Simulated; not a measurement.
**CaC2: biaxial against axial strain**

Aim: for CaC2, map the energy over biaxial and axial strain.

Method: DFT r2SCAN, scalar-relativistic, plane waves, PAW.

**1. Starting point**

The structure is orthorhombic, space group Immm (No. 71). Conventional cell: a = 3.790 Å, b = 4.887 Å, c = 5.360 Å, α = 90.00°, β = 90.00°, γ = 90.00°. Ca (site symmetry mmm) has 8 C at 2.62 to 2.75 Å as nearest neighbours. Around C (site symmetry m2m) lie 1 C at 1.26 Å.

As a file:

```
CELL_PARAMETERS angstrom
-1.89488 2.44326 2.68013
1.89488 -2.44326 2.68013
1.89488 2.44326 -2.68013
ATOMIC_POSITIONS crystal
Ca 0.00000 0.00000 0.00000
C 0.37124 0.50000 0.87124
C 0.62876 0.50000 0.12876
```

The structure comes from the Materials Project (structure only).

**2. A first look at the start**

Contents of input.yaml:

```yaml
crystal:
  lattice:
    - [-1.894876555, 2.44326123, 2.68013118]
    - [1.894876555, -2.44326123, 2.68013118]
    - [1.894876555, 2.44326123, -2.68013118]
  atoms:
    - { symbol: Ca, position: [0.0, 0.0, 0.0] }
    - { symbol: C, position: [0.37123907, 0.5, 0.87123907] }
    - { symbol: C, position: [0.62876093, 0.5, 0.12876093] }
basis:
  ecutwfc: 500
kpoints:
  mp_grid: { grid: [6, 6, 6] }
hamiltonian:
  xc: r2scan
scf:
  occupations: { method: gaussian, width: 0.1 }
output:
  forces: true
  stress: true
  eigenvalues: true
```

Log, cut to the lines that bear on the results:

```text
[...]
SCF converged after 6 iterations
Free energy (F): -2325.413466 eV
[...]
E sigma→0 (E₀):  -2325.413466 eV
Fermi energy:    5.276005 eV
[...]
--- Forces (eV/Å), atoms counted from 1 ---
  atom   1  Ca     0.00000000     0.00000000    -0.00000000
  atom   2  C      0.00000000     0.72928712    -0.00000000
  atom   3  C     -0.00000000    -0.72928712     0.00000000
[...]
--- Stress (GPa, compression-positive) ---
       -0.429560       0.000000       0.000000
        0.000000      -3.475748      -0.000000
        0.000000      -0.000000      -0.769759
  P = ⅓ Tr σ = -1.5584 GPa (-15.584 kbar)
--- Band table (eV; the first three rows and the last of 46) ---
  k-point 0: bands = ["-36.2105", "-16.3449", "-16.3357", "-16.2265", "-9.0928", "1.3266", "1.7403", "3.4889", "3.7442", "6.6771", "7.9769", "10.1230", "10.4249"]
[...]
```

Run time: 4.3 s. Hardware: 1 thread of an x86-64 CPU, shared host; peak memory 0.5 GiB.

No relaxation comes first: the listed cell is the starting point.

**3. Zero of the scan**

Changes to input.yaml since step 2:

```diff
@@ -12,3 +12,3 @@
 kpoints:
-  mp_grid: { grid: [6, 6, 6] }
+  mp_grid: { grid: [8, 8, 8] }
 hamiltonian:
@@ -16,3 +16,3 @@
 scf:
-  occupations: { method: gaussian, width: 0.1 }
+  occupations: { method: gaussian, width: 0.05 }
 output:
```

Log, cut to the lines that bear on the results:

```text
Warning: RAYON_NUM_THREADS=1 ignored (pool sized by the plan → 1); use --threads N
[...]
Pseudopotentials: kind: paw
Pseudopotential: Ca, paw, valence charge 10, recommended cutoff 500 eV (meta_gga), Ca.paw
Pseudopotential: C, paw, valence charge 4, recommended cutoff 500 eV (meta_gga), C.paw
Functional definition: r2SCAN
[...]
Crystal: 3 atoms, lattice volume = 49.633 Å³
Basis set: ecut = 500 eV, 1267 PW (Γ), exchange–correlation on 120×120×120 points (64 copies of the dense FFT grid, shifted against one another)
Bands: 13, of which v1, the nominal top of the filled ones, is band 9 counted from 1 (8 counted from 0)
Symmetry: 8 space group operations
Space group: Immm (ITA 71), of the structure as read, at distance tolerance 3.7e-5 Å
k-points: 95 of 512
[...]
SCF iter   1: F=—  HF=-2325.390254 eV  |F-HF|=—  |Δ(HF+E_count)|=         —  Δρ=6.01e-3  dr2=1.77e-2  dr2_τ=3.15e-1  ethr=1.77e-3  ⟨swp⟩=6.7  Hψ=8455  notcnv=0
[...]
SCF iter   6: F=-2325.413484 eV  HF=-2325.413484 eV  |F-HF|=5.63e-9  |Δ(HF+E_count)|=   2.05e-7  Δρ=5.65e-6  dr2=1.08e-8  dr2_τ=1.57e-9  ethr=5.56e-10  ⟨swp⟩=6.0  Hψ=6494  notcnv=0
[...]
SCF converged after 6 iterations
Free energy (F): -2325.413484 eV
[...]
E sigma→0 (E₀):  -2325.413484 eV
Fermi energy:    5.296380 eV
[...]
--- Forces (eV/Å), atoms counted from 1 ---
  atom   1  Ca     0.00000000     0.00000000    -0.00000000
  atom   2  C      0.00000000     0.72906289    -0.00000000
  atom   3  C     -0.00000000    -0.72906289     0.00000000
[...]
--- Stress (GPa, compression-positive) ---
       -0.430317       0.000000       0.000000
        0.000000      -3.475302      -0.000000
        0.000000      -0.000000      -0.769939
  P = ⅓ Tr σ = -1.5585 GPa (-15.585 kbar)
--- Band table (eV; the first three rows and the last of 95) ---
  k-point 0: bands = ["-36.2105", "-16.3449", "-16.3357", "-16.2265", "-9.0928", "1.3266", "1.7403", "3.4888", "3.7442", "6.6771", "7.9769", "10.1230", "10.4249"]
[...]
```

Wall time 7.7 s (1 thread of an x86-64 CPU, shared host); peak memory 0.54 GiB.

Reference values: F = -2325.4135 eV; pressure -1.56 GPa; largest force 0.729 eV/Å; gap on the mesh 2.76 eV.

**4. Setting up biaxial against axial strain**

The cell is strained by p along both x and y and by q along z, with fractional coordinates fixed.

**5. Point p = -0.030, q = -0.030**

Changes to input.yaml since step 3:

```diff
@@ -2,5 +2,5 @@
   lattice:
-    - [-1.894876555, 2.44326123, 2.68013118]
-    - [1.894876555, -2.44326123, 2.68013118]
-    - [1.894876555, 2.44326123, -2.68013118]
+    - [-1.8380302584, 2.3699633931, 2.5997272446]
+    - [1.8380302584, -2.3699633931, 2.5997272446]
+    - [1.8380302584, 2.3699633931, -2.5997272446]
   atoms:
```

Log, cut to the lines that bear on the results:

```text
Warning: RAYON_NUM_THREADS=1 ignored (pool sized by the plan → 1); use --threads N
[...]
Pseudopotentials: kind: paw
Pseudopotential: Ca, paw, valence charge 10, recommended cutoff 500 eV (meta_gga), Ca.paw
Pseudopotential: C, paw, valence charge 4, recommended cutoff 500 eV (meta_gga), C.paw
Functional definition: r2SCAN
[...]
Crystal: 3 atoms, lattice volume = 45.298 Å³
Basis set: ecut = 500 eV, 1143 PW (Γ), exchange–correlation on 120×120×120 points (64 copies of the dense FFT grid, shifted against one another)
Bands: 13, of which v1, the nominal top of the filled ones, is band 9 counted from 1 (8 counted from 0)
Symmetry: 8 space group operations
Space group: Immm (ITA 71), of the structure as read, at distance tolerance 3.6e-5 Å
k-points: 95 of 512
[...]
SCF iter   1: F=—  HF=-2325.302015 eV  |F-HF|=—  |Δ(HF+E_count)|=         —  Δρ=6.26e-3  dr2=1.85e-2  dr2_τ=3.98e-1  ethr=1.77e-3  ⟨swp⟩=6.6  Hψ=8476  notcnv=0
[...]
SCF iter   6: F=-2325.329907 eV  HF=-2325.329907 eV  |F-HF|=4.66e-9  |Δ(HF+E_count)|=   2.04e-7  Δρ=5.49e-6  dr2=8.73e-9  dr2_τ=1.30e-9  ethr=5.56e-10  ⟨swp⟩=6.0  Hψ=6386  notcnv=0
[...]
SCF converged after 6 iterations
Free energy (F): -2325.329907 eV
[...]
E sigma→0 (E₀):  -2325.329907 eV
Fermi energy:    6.081731 eV
[...]
--- Forces (eV/Å), atoms counted from 1 ---
  atom   1  Ca     0.00000000     0.00000000    -0.00000000
  atom   2  C      0.00000000    -2.06346555     0.00000000
  atom   3  C      0.00000000     2.06346555     0.00000000
[...]
--- Stress (GPa, compression-positive) ---
        5.277382       0.000000       0.000000
        0.000000      15.307783       0.000000
        0.000000       0.000000       4.759351
  P = ⅓ Tr σ = 8.4482 GPa (84.482 kbar)
--- Band table (eV; the first three rows and the last of 95) ---
  k-point 0: bands = ["-35.0187", "-15.1787", "-15.1672", "-15.0281", "-8.6557", "2.3607", "2.3736", "4.1876", "4.4175", "7.3962", "8.8489", "11.1697", "11.4495"]
[...]
```

Wall time 8.4 s (1 thread of an x86-64 CPU, shared host); peak memory 0.51 GiB.

**6. p = -0.030, q = 0.000**

Changes to input.yaml since step 5:

```diff
@@ -2,5 +2,5 @@
   lattice:
-    - [-1.8380302584, 2.3699633931, 2.5997272446]
-    - [1.8380302584, -2.3699633931, 2.5997272446]
-    - [1.8380302584, 2.3699633931, -2.5997272446]
+    - [-1.8380302584, 2.3699633931, 2.68013118]
+    - [1.8380302584, -2.3699633931, 2.68013118]
+    - [1.8380302584, 2.3699633931, -2.68013118]
   atoms:
```

Log, cut to the lines that bear on the results:

```text
Warning: RAYON_NUM_THREADS=1 ignored (pool sized by the plan → 1); use --threads N
[...]
Pseudopotentials: kind: paw
Pseudopotential: Ca, paw, valence charge 10, recommended cutoff 500 eV (meta_gga), Ca.paw
Pseudopotential: C, paw, valence charge 4, recommended cutoff 500 eV (meta_gga), C.paw
Functional definition: r2SCAN
[...]
Crystal: 3 atoms, lattice volume = 46.699 Å³
Basis set: ecut = 500 eV, 1179 PW (Γ), exchange–correlation on 120×120×120 points (64 copies of the dense FFT grid, shifted against one another)
Bands: 13, of which v1, the nominal top of the filled ones, is band 9 counted from 1 (8 counted from 0)
Symmetry: 8 space group operations
Space group: Immm (ITA 71), of the structure as read, at distance tolerance 3.6e-5 Å
k-points: 95 of 512
[...]
SCF iter   1: F=—  HF=-2325.325134 eV  |F-HF|=—  |Δ(HF+E_count)|=         —  Δρ=6.15e-3  dr2=1.86e-2  dr2_τ=3.92e-1  ethr=1.77e-3  ⟨swp⟩=6.7  Hψ=8462  notcnv=0
[...]
SCF iter   6: F=-2325.350686 eV  HF=-2325.350687 eV  |F-HF|=5.45e-9  |Δ(HF+E_count)|=   2.22e-7  Δρ=5.76e-6  dr2=9.87e-9  dr2_τ=1.53e-9  ethr=5.56e-10  ⟨swp⟩=6.0  Hψ=6418  notcnv=0
[...]
SCF converged after 6 iterations
Free energy (F): -2325.350686 eV
[...]
E sigma→0 (E₀):  -2325.350686 eV
Fermi energy:    5.867369 eV
[...]
--- Forces (eV/Å), atoms counted from 1 ---
  atom   1  Ca     0.00000000     0.00000000    -0.00000000
  atom   2  C      0.00000000    -2.11695064    -0.00000000
  atom   3  C      0.00000000     2.11695064     0.00000000
[...]
--- Stress (GPa, compression-positive) ---
        4.610149       0.000000       0.000000
        0.000000      14.349091      -0.000000
        0.000000      -0.000000       0.246954
  P = ⅓ Tr σ = 6.4021 GPa (64.021 kbar)
--- Band table (eV; the first three rows and the last of 95) ---
  k-point 0: bands = ["-35.4249", "-15.5795", "-15.5705", "-15.4279", "-8.8438", "2.0512", "2.1320", "3.8803", "4.1559", "7.2560", "8.6437", "10.6728", "11.1562"]
[...]
```

It took 7.4 s on 1 thread of an x86-64 CPU, shared host; peak memory 0.52 GiB.

**7. Point p = -0.030, q = 0.030**

Changes to input.yaml since step 6:

```diff
@@ -2,5 +2,5 @@
   lattice:
-    - [-1.8380302584, 2.3699633931, 2.68013118]
-    - [1.8380302584, -2.3699633931, 2.68013118]
-    - [1.8380302584, 2.3699633931, -2.68013118]
+    - [-1.8380302584, 2.3699633931, 2.7605351154]
+    - [1.8380302584, -2.3699633931, 2.7605351154]
+    - [1.8380302584, 2.3699633931, -2.7605351154]
   atoms:
```

Log, cut to the lines that bear on the results:

```text
Warning: RAYON_NUM_THREADS=1 ignored (pool sized by the plan → 1); use --threads N
[...]
Pseudopotentials: kind: paw
Pseudopotential: Ca, paw, valence charge 10, recommended cutoff 500 eV (meta_gga), Ca.paw
Pseudopotential: C, paw, valence charge 4, recommended cutoff 500 eV (meta_gga), C.paw
Functional definition: r2SCAN
[...]
Crystal: 3 atoms, lattice volume = 48.100 Å³
Basis set: ecut = 500 eV, 1221 PW (Γ), exchange–correlation on 120×120×120 points (64 copies of the dense FFT grid, shifted against one another)
Bands: 13, of which v1, the nominal top of the filled ones, is band 9 counted from 1 (8 counted from 0)
Symmetry: 8 space group operations
Space group: Immm (ITA 71), of the structure as read, at distance tolerance 3.6e-5 Å
k-points: 95 of 512
[...]
SCF iter   1: F=—  HF=-2325.313970 eV  |F-HF|=—  |Δ(HF+E_count)|=         —  Δρ=6.06e-3  dr2=1.85e-2  dr2_τ=3.85e-1  ethr=1.77e-3  ⟨swp⟩=6.8  Hψ=8526  notcnv=0
[...]
SCF iter   6: F=-2325.338075 eV  HF=-2325.338075 eV  |F-HF|=5.22e-9  |Δ(HF+E_count)|=   2.19e-7  Δρ=5.42e-6  dr2=9.38e-9  dr2_τ=1.48e-9  ethr=5.56e-10  ⟨swp⟩=6.0  Hψ=6362  notcnv=0
[...]
SCF converged after 6 iterations
Free energy (F): -2325.338075 eV
[...]
E sigma→0 (E₀):  -2325.338075 eV
Fermi energy:    5.663849 eV
[...]
--- Forces (eV/Å), atoms counted from 1 ---
  atom   1  Ca     0.00000000     0.00000000     0.00000000
  atom   2  C      0.00000000    -2.16814956     0.00000000
  atom   3  C     -0.00000000     2.16814956     0.00000000
[...]
--- Stress (GPa, compression-positive) ---
        3.995548       0.000000       0.000000
        0.000000      13.445513      -0.000000
        0.000000      -0.000000      -2.940841
  P = ⅓ Tr σ = 4.8334 GPa (48.334 kbar)
--- Band table (eV; the first three rows and the last of 95) ---
  k-point 0: bands = ["-35.8050", "-15.9538", "-15.9536", "-15.8012", "-9.0259", "1.7573", "1.8995", "3.6022", "3.9060", "7.1217", "8.4410", "10.1892", "10.8801"]
[...]
```

Wall time 7.4 s (1 thread of an x86-64 CPU, shared host); peak memory 0.49 GiB.

**8. p = 0.000, q = -0.030**

Changes to input.yaml since step 7:

```diff
@@ -2,5 +2,5 @@
   lattice:
-    - [-1.8380302584, 2.3699633931, 2.7605351154]
-    - [1.8380302584, -2.3699633931, 2.7605351154]
-    - [1.8380302584, 2.3699633931, -2.7605351154]
+    - [-1.894876555, 2.44326123, 2.5997272446]
+    - [1.894876555, -2.44326123, 2.5997272446]
+    - [1.894876555, 2.44326123, -2.5997272446]
   atoms:
```

Log, cut to the lines that bear on the results:

```text
Warning: RAYON_NUM_THREADS=1 ignored (pool sized by the plan → 1); use --threads N
[...]
Pseudopotentials: kind: paw
Pseudopotential: Ca, paw, valence charge 10, recommended cutoff 500 eV (meta_gga), Ca.paw
Pseudopotential: C, paw, valence charge 4, recommended cutoff 500 eV (meta_gga), C.paw
Functional definition: r2SCAN
[...]
Crystal: 3 atoms, lattice volume = 48.144 Å³
Basis set: ecut = 500 eV, 1231 PW (Γ), exchange–correlation on 120×120×120 points (64 copies of the dense FFT grid, shifted against one another)
Bands: 13, of which v1, the nominal top of the filled ones, is band 9 counted from 1 (8 counted from 0)
Symmetry: 8 space group operations
Space group: Immm (ITA 71), of the structure as read, at distance tolerance 3.6e-5 Å
k-points: 95 of 512
[...]
SCF iter   1: F=—  HF=-2325.376405 eV  |F-HF|=—  |Δ(HF+E_count)|=         —  Δρ=6.09e-3  dr2=1.72e-2  dr2_τ=3.21e-1  ethr=1.77e-3  ⟨swp⟩=6.6  Hψ=8464  notcnv=0
[...]
SCF iter   6: F=-2325.402079 eV  HF=-2325.402079 eV  |F-HF|=5.97e-9  |Δ(HF+E_count)|=   1.95e-7  Δρ=5.51e-6  dr2=1.04e-8  dr2_τ=1.18e-9  ethr=5.56e-10  ⟨swp⟩=6.0  Hψ=6447  notcnv=0
[...]
SCF converged after 6 iterations
Free energy (F): -2325.402079 eV
[...]
E sigma→0 (E₀):  -2325.402079 eV
Fermi energy:    5.496518 eV
[...]
--- Forces (eV/Å), atoms counted from 1 ---
  atom   1  Ca     0.00000000     0.00000000     0.00000000
  atom   2  C      0.00000000     0.77795359    -0.00000000
  atom   3  C      0.00000000    -0.77795359     0.00000000
[...]
--- Stress (GPa, compression-positive) ---
        0.090065       0.000000       0.000000
        0.000000      -3.046023      -0.000000
        0.000000      -0.000000       3.463818
  P = ⅓ Tr σ = 0.1693 GPa (1.693 kbar)
--- Band table (eV; the first three rows and the last of 95) ---
  k-point 0: bands = ["-35.8101", "-15.9520", "-15.9399", "-15.8340", "-8.9228", "1.6177", "1.9642", "3.7760", "3.9899", "6.8065", "8.1664", "10.5948", "10.7153"]
[...]
```

Run time: 7.5 s. Hardware: 1 thread of an x86-64 CPU, shared host; peak memory 0.49 GiB.

[end of part 1 of 2]
